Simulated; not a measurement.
# MnIr (P4/mmm): which electronic and magnetic state is lowest, part 2 of 3

Aim: start MnIr (P4/mmm) from several magnetic orders or shell fillings at one geometry and see which ends lowest.

DFT PBE, scalar-relativistic, plane waves, PAW. Earlier steps stand in the parts before.

### 4 Antiferromagnetic, doubled cell, propagation vector (0, 1/2, 0)

Contents of input.yaml:

```yaml
crystal:
  lattice:
    - [2.7258980836, 0.0, 0.0]
    - [0.0, 5.4517961672, 0.0]
    - [0.0, 0.0, 3.6430019273]
  atoms:
    - { symbol: Mn, position: [0.5, 0.25, 0.5], spin: 3.5 }
    - { symbol: Ir, position: [0.0, 0.0, 0.0] }
    - { symbol: Mn, position: [0.5, 0.75, 0.5], spin: -3.5 }
    - { symbol: Ir, position: [0.0, 0.5, 0.0] }
basis:
  ecutwfc: 420
  ecutrho_ratio: 4
kpoints:
  mp_grid: { grid: [12, 6, 10] }
hamiltonian:
  xc: pbe
scf:
  occupations: { method: gaussian, width: 0.05 }
output:
  forces: true
  stress: true
  eigenvalues: true
  populations: true
magnetization:
  spin_polarized: true
```

On the command line:

```console
$ dft run input.yaml --threads 4 --pin off --max-ram 9216MiB --backend cpu --events-out ev --progress --plain --runs-dir out
```

What it wrote:

```text
Warning: RAYON_NUM_THREADS=4 ignored (pool sized by the plan → 4); use --threads N
Engine: dft, aarch64-unknown-linux-gnu
Pseudopotentials: kind: paw
Pseudopotential: Mn, paw, valence charge 15, recommended cutoff 420 eV (normal), Mn.paw
Pseudopotential: Ir, paw, valence charge 17, recommended cutoff 420 eV (normal), Ir.paw
Functional definition: PBE
  parameter kappa = 0.804
  parameter beta = 0.06672455060314922
  exchange = pbe_x(kappa = kappa, mu = beta*pi^2/3)
  correlation = pbe_c(beta = beta)
Crystal: 4 atoms, lattice volume = 54.139 Å³
Basis set: ecut = 420 eV, 1059 PW (Γ), exchange–correlation on 40×80×50 points (8 copies of the dense FFT grid, shifted against one another)
Bands: 43, of which v1, the nominal top of the filled ones, is band 32 counted from 1 (31 counted from 0)
Symmetry: 8 space group operations
Space group: Pmmm (ITA 47), of the structure as read, at distance tolerance 3.8e-5 Å
Magnetic group: BNS 47.254 (UNI 352), of the structure as read, at distance tolerance 3.8e-5 Å
k-points: 168 of 720
Non-local potential: Mn, projectors of the file, l = 0: 3, l = 1: 2, l = 2: 3, l = 3: 1
Non-local potential: Ir, projectors of the file, l = 0: 3, l = 1: 2, l = 2: 2, l = 3: 1
PAW form: soft (Blöchl's): semilocal exchange-correlation on the pseudo side does not see the compensation charge
PAW one-centre angular grid: Mn, 590 points (default); XC on 64 Gauss nodes
PAW one-centre angular grid: Ir, 590 points (default); XC on 64 Gauss nodes
Initial density: superposition of atomic densities (chi_scale 0.1, normalization cell)
Starting moments: Σ|m| = 7 μB on 2 of 4 sites
Starting magnetic order: antiferromagnet; a translation exchanges its spin sublattices: spin-degenerate at every k-point
Initial wavefunctions: pseudopotential atomic-orbital guess
Functional: x = pbe(κ = 0.804, μ = 0.2195149727645171), c = pbe(β = 0.06672455060314922)
SCF iter   1: F=—  HF=-31670.351503 eV  |F-HF|=—  |Δ(HF+E_count)|=         —  Δρ=8.75e-2 (↑8.75e-2 ↓8.75e-2)  dr2=3.82e0  dr2_m=2.76e0  M=0.000 μB ∫|m|=4.700 μB  β_m=0.30  ethr=3.10e-3  ⟨swp⟩=4.6  Hψ=22822  notcnv=0  defer=77
Mixer restart at iter 1: flushing history
preconditioner: auto → Kerker (q_TF=auto, 2.805 Å⁻¹)  [metal: Δε(μ)=0.004 eV  Ē_g=7.520 eV  σ=0.050 eV  W_gap=0.05  n_scr=16 (ndim 8)  ℏωp=28.5 eV  f_vac=0.000  D(μ)=6.44/eV (n_scr^D=88)]
spin=Collinear: Kerker preconditioning applied to the charge; magnetization (m = ρ↑ − ρ↓) channel mixes plain (no charge-response kernel on spin).
SCF iter   2: F=—  HF=-31668.285842 eV  |F-HF|=—  |Δ(HF+E_count)|=    2.07e0  Δρ=2.60e-2 (↑2.60e-2 ↓2.60e-2)  dr2=5.14e-1  dr2_m=1.95e-1  M=0.000 μB ∫|m|=5.575 μB  β_m=0.34  ethr=3.10e-3  ⟨swp⟩=2.7  Hψ=11516  notcnv=0  defer=581
SCF iter   3: F=—  HF=-31668.453583 eV  |F-HF|=—  |Δ(HF+E_count)|=   1.68e-1  Δρ=1.42e-2 (↑1.42e-2 ↓1.42e-2)  dr2=2.86e-1  dr2_m=2.94e-2  M=0.000 μB ∫|m|=5.757 μB  β_m=0.67  ethr=8.03e-4  ⟨swp⟩=2.0  Hψ=8450  notcnv=0  defer=582
SCF iter   4: F=—  HF=-31669.007541 eV  |F-HF|=—  |Δ(HF+E_count)|=   5.54e-1  Δρ=4.69e-3 (↑4.69e-3 ↓4.69e-3)  dr2=5.74e-2  dr2_m=1.65e-3  M=0.000 μB ∫|m|=5.743 μB  β_m=0.84  ethr=4.48e-4  ⟨swp⟩=3.2  Hψ=12771  notcnv=0  defer=582
SCF iter   5: F=—  HF=-31669.027825 eV  |F-HF|=—  |Δ(HF+E_count)|=   2.03e-2  Δρ=1.03e-3 (↑1.03e-3 ↓1.03e-3)  dr2=1.10e-3  dr2_m=2.44e-4  M=0.000 μB ∫|m|=5.706 μB  β_m=0.92  ethr=8.98e-5  ⟨swp⟩=2.0  Hψ=10426  notcnv=0  defer=589
SCF iter   6: F=—  HF=-31669.027666 eV  |F-HF|=—  |Δ(HF+E_count)|=   1.59e-4  Δρ=7.54e-4 (↑7.54e-4 ↓7.54e-4)  dr2=9.15e-4  dr2_m=3.48e-5  M=0.000 μB ∫|m|=5.708 μB  β_m=0.96  ethr=1.71e-6  ⟨swp⟩=2.0  Hψ=9823  notcnv=0  defer=590
SCF iter   7: F=—  HF=-31669.027693 eV  |F-HF|=—  |Δ(HF+E_count)|=   2.73e-5  Δρ=4.03e-4 (↑4.03e-4 ↓4.03e-4)  dr2=3.72e-4  dr2_m=5.99e-6  M=0.000 μB ∫|m|=5.717 μB  β_m=0.91  ethr=1.43e-6  ⟨swp⟩=2.1  Hψ=11512  notcnv=0  defer=589
SCF iter   8: F=—  HF=-31669.027677 eV  |F-HF|=—  |Δ(HF+E_count)|=   1.57e-5  Δρ=8.04e-5 (↑8.04e-5 ↓8.04e-5)  dr2=1.87e-5  dr2_m=2.48e-7  M=0.000 μB ∫|m|=5.714 μB  β_m=0.95  ethr=5.82e-7  ⟨swp⟩=1.8  Hψ=7592  notcnv=0  defer=589
SCF iter   9: F=—  HF=-31669.027673 eV  |F-HF|=—  |Δ(HF+E_count)|=   4.19e-6  Δρ=2.80e-5 (↑2.80e-5 ↓2.80e-5)  dr2=1.03e-6  dr2_m=1.11e-7  M=0.000 μB ∫|m|=5.714 μB  β_m=0.91  ethr=2.92e-8  ⟨swp⟩=1.5  Hψ=7491  notcnv=0  defer=590
SCF iter  10: F=—  HF=-31669.027673 eV  |F-HF|=—  |Δ(HF+E_count)|=   6.33e-9  Δρ=5.27e-6 (↑5.27e-6 ↓5.27e-6)  dr2=5.02e-8  dr2_m=4.07e-9  M=0.000 μB ∫|m|=5.714 μB  β_m=0.95  ethr=1.61e-9  ⟨swp⟩=2.1  Hψ=9809  notcnv=0  defer=590
SCF iter  11: F=-31669.027673 eV  HF=-31669.027673 eV  |F-HF|=7.26e-8  |Δ(HF+E_count)|=  7.28e-12  Δρ=5.41e-6 (↑5.41e-6 ↓5.41e-6)  dr2=7.70e-8  dr2_m=5.52e-10  M=0.000 μB ∫|m|=5.714 μB  ethr=7.84e-11  ⟨swp⟩=7.3  Hψ=26805  notcnv=0
SCF 1 converged in 11 iterations: F = -31669.027673 eV  dr2 = 7.70e-8
Initial density: read from a saved state, or passed on in memory by an earlier SCF of this step, an earlier step, the calling program or the single point that the run made first
Starting moments: Σ|m| = 7 μB on 2 of 4 sites; this step starts from the density that it was given
Initial wavefunctions: those read from a saved state, or passed on in memory by an earlier step or the calling program
the translation (0, 0.5, 0) carries every atom to within crystal.symmetry.tolerance of an atom of its element with the starting moment reversed, but both spin channels are solved: the run starts from a saved state that isn't shown to keep it, or this solve from the single point that its walk made first
iter 1 solved again at ethr=1.20e-10 eV; its pass at ethr=1.56e-6 eV (dr2=7.70e-8 eV) is discarded
SCF iter   1: F=—  HF=-31669.027673 eV  |F-HF|=—  |Δ(HF+E_count)|=         —  Δρ=5.41e-6 (↑5.41e-6 ↓5.41e-6)  dr2=7.70e-8  dr2_m=5.52e-10  M=0.000 μB ∫|m|=5.714 μB  ethr=1.20e-10  ⟨swp⟩=1.0  Hψ=59642  notcnv=0
preconditioner: auto → Kerker (q_TF=auto, 2.805 Å⁻¹)  [metal: Δε(μ)=0.002 eV  Ē_g=7.449 eV  σ=0.050 eV  W_gap=0.02  n_scr=16 (ndim 8)  ℏωp=28.5 eV  f_vac=0.000  D(μ)=4.76/eV (n_scr^D=56)]
spin=Collinear: Kerker preconditioning applied to the charge; magnetization (m = ρ↑ − ρ↓) channel mixes plain (no charge-response kernel on spin).
SCF iter   2: F=—  HF=-31669.335309 eV  |F-HF|=—  |Δ(HF+E_count)|=   3.08e-1  Δρ=5.41e-2 (↑5.41e-2 ↓5.41e-2)  dr2=6.62e0  dr2_m=1.49e-1  M=0.000 μB ∫|m|=4.212 μB  ethr=1.56e-6  ⟨swp⟩=1.5  Hψ=69696  notcnv=0
SCF iter   3: F=—  HF=-31669.026492 eV  |F-HF|=—  |Δ(HF+E_count)|=   3.09e-1  Δρ=3.27e-3 (↑3.27e-3 ↓3.27e-3)  dr2=1.70e-2  dr2_m=1.53e-3  M=0.000 μB ∫|m|=5.649 μB  ethr=3.02e-6  ⟨swp⟩=1.0  Hψ=44338  notcnv=0
SCF iter   4: F=—  HF=-31669.027681 eV  |F-HF|=—  |Δ(HF+E_count)|=   1.19e-3  Δρ=2.18e-4 (↑2.18e-4 ↓2.13e-4)  dr2=1.12e-4  dr2_m=4.32e-7  M=0.000 μB ∫|m|=5.716 μB  ethr=1.56e-6  ⟨swp⟩=1.0  Hψ=33438  notcnv=0
an SCF towards the filling of the open d shells in which the orbitals that avoid the neighbouring atoms hold both spins ahead of the others, with the run's symmetry operations kept and the antiferromagnet's anti-translation given up, reached no lower state that the run goes on to. This is no proof of a minimum
SCF converged after 11 iterations
Magnetization: 0.0000 μB (32.0000 up, 32.0000 down)
Absolute magnetization: 5.7246 μB (∫|ρ↑−ρ↓|, with the PAW one-centre terms)
Spin contamination: 2.6828 ħ² per cell (⟨S²⟩ above its minimum at these occupations)
Per-site moments (μB) at R_I (Å): [(2.6574555319017596, 1.0939517064347162), (-3.239880482430202e-16, 1.0939517064347162), (-2.6574555319017596, 1.0939517064347162), (3.138845161884223e-16, 1.0939517064347162)]
Free energy (F): -31669.027673 eV
Harris-Foulkes:  -31669.027673 eV  (|F-HF|=7.26e-8)
Internal energy: -31669.021718 eV  (E = F + TS)
E sigma→0 (E₀):  -31669.024695 eV
Entropy (-TS):   -0.005955 eV (-1.489 meV/atom)
Fermi energy:    21.171800 eV
--- Per-component energies (eV) ---
  E_band       = -591.765215
  E_kinetic    = 1851.331750
  E_local      = -5652.682491  (includes V_loc(G=0)·N_el)
  E_nonlocal   = 629.528371
  E_hartree    = 2265.429910
  E_xc         = -763.504531
  E_vxc        = -891.494308  (∫ρ·V_xc dr)
  E_paw        = -21046.170577  (= ΣΔE_a)
  E_vpaw       = -1059.298202  (= ΣTr[D̂ρ^β])
  E_aug_tail   = 0.000073  (compensation charges beyond the density's cutoff)
  E_ewald      = -8952.954223
  E_smearing   = -0.005955  (= −TS)
  E_closure    = -0.000000  (closes the sum)
  Σ components = -31669.027673   (vs F -31669.027673, Δ=0.00e0)
--- Forces (eV/Å), atoms counted from 1 ---
  atom   1  Mn     0.00000000     0.00000000     0.00000000
  atom   2  Ir     0.00000000    -0.00000000     0.00000000
  atom   3  Mn    -0.00000000     0.00000000     0.00000000
  atom   4  Ir     0.00000000     0.00000000     0.00000000
  max |Σ_I F_I| component: 0.00e0 eV/Å
--- Stress (GPa, compression-positive) ---
        1.135423       0.000000       0.000000
        0.000000      -2.013288       0.000000
        0.000000       0.000000      -3.828197
  P = ⅓ Tr σ = -1.5687 GPa (-15.687 kbar)
--- Band table (eV; the first three rows and the last of 336) ---
  k-point 0 ↑: bands = ["-71.0000", "-70.9789", "-59.4246", "-56.4928", "-28.2540", "-28.1795", "-28.1041", "-28.0886", "-27.7855", "-27.7520", "-27.6970", "-27.6897", "-27.6805", "-25.3240", "-25.2897", "-25.1424", "11.7819", "15.2729", "15.3436", "15.4637", "17.1119", "17.2736", "17.4726", "18.4929", "18.7787", "18.8215", "19.3670", "19.6563", "19.7387", "20.0436", "20.6347", "20.9860", "21.3265", "21.8577", "23.0128", "23.0613", "23.3103", "23.9280", "24.3413", "24.6000", "32.6935", "33.1272", "33.1479"]
  k-point 1 ↑: bands = ["-70.9999", "-70.9789", "-59.4245", "-56.4928", "-28.2623", "-28.1856", "-28.0922", "-28.0868", "-27.7816", "-27.7571", "-27.6985", "-27.6894", "-27.6804", "-25.3250", "-25.2887", "-25.1427", "11.9161", "15.3274", "15.3385", "15.5056", "16.5528", "17.3668", "18.0820", "18.5794", "18.7866", "18.8319", "19.2868", "19.5733", "19.7184", "20.0207", "20.6864", "21.1023", "21.4490", "21.8082", "22.8999", "23.0237", "23.1946", "23.7433", "23.9276", "24.5402", "31.8976", "32.4138", "33.4573"]
  k-point 2 ↑: bands = ["-70.9999", "-70.9788", "-59.4245", "-56.4928", "-28.2809", "-28.2010", "-28.0820", "-28.0620", "-27.7723", "-27.7707", "-27.7026", "-27.6893", "-27.6802", "-25.3276", "-25.2859", "-25.1435", "12.3001", "15.2725", "15.5139", "15.6119", "15.9726", "17.6611", "18.6840", "18.7168", "18.8222", "18.9273", "19.2460", "19.2524", "19.8859", "20.0198", "20.8043", "21.2731", "21.6495", "21.6578", "22.4825", "22.5314", "22.9638", "23.0849", "23.7579", "24.3228", "30.1093", "31.5647", "34.3362"]
  k-point 167 ↓: bands = ["-70.9683", "-70.9683", "-59.4091", "-56.4761", "-28.3044", "-28.2805", "-28.1480", "-28.1060", "-27.9467", "-27.8655", "-27.8646", "-27.7913", "-27.7159", "-25.3162", "-25.2967", "-25.2790", "15.7961", "15.9968", "16.7025", "16.7239", "16.7384", "17.3939", "17.6486", "17.9160", "18.4849", "18.9517", "19.3515", "19.5998", "19.7696", "19.8323", "20.4228", "20.7994", "22.0251", "22.2533", "22.7906", "23.6686", "25.8781", "25.8785", "26.4062", "26.4097", "27.3847", "27.9414", "29.3030"]
--- Löwdin populations: 4 sites ---
  site symbol       q [e]    m [muB]
     0     Mn     14.6636     2.8056
     1     Ir     16.9401    -0.0000
     2     Mn     14.6636    -2.8056
     3     Ir     16.9401    -0.0000
  spilling = 0.012385 (of n_electrons = 64.000000)
```

It took 59 s on 4 threads of Arm Neoverse V2, shared host; peak memory 2.3 GiB.

This gives: volume 13.535 Å³/atom, pressure -1.57 GPa, no gap, spin moments in the atoms' spheres Mn 2.66, -2.66 μB.

Spin moments on the atoms, as numbers (without spin–orbit coupling a common turn of all moments is arbitrary):

```tsv
atom	x (μB)	y (μB)	z (μB)
Mn1	0.00	0.00	2.66
Mn3	0.00	0.00	-2.66
```

(Part 2 of 3 ends here.)
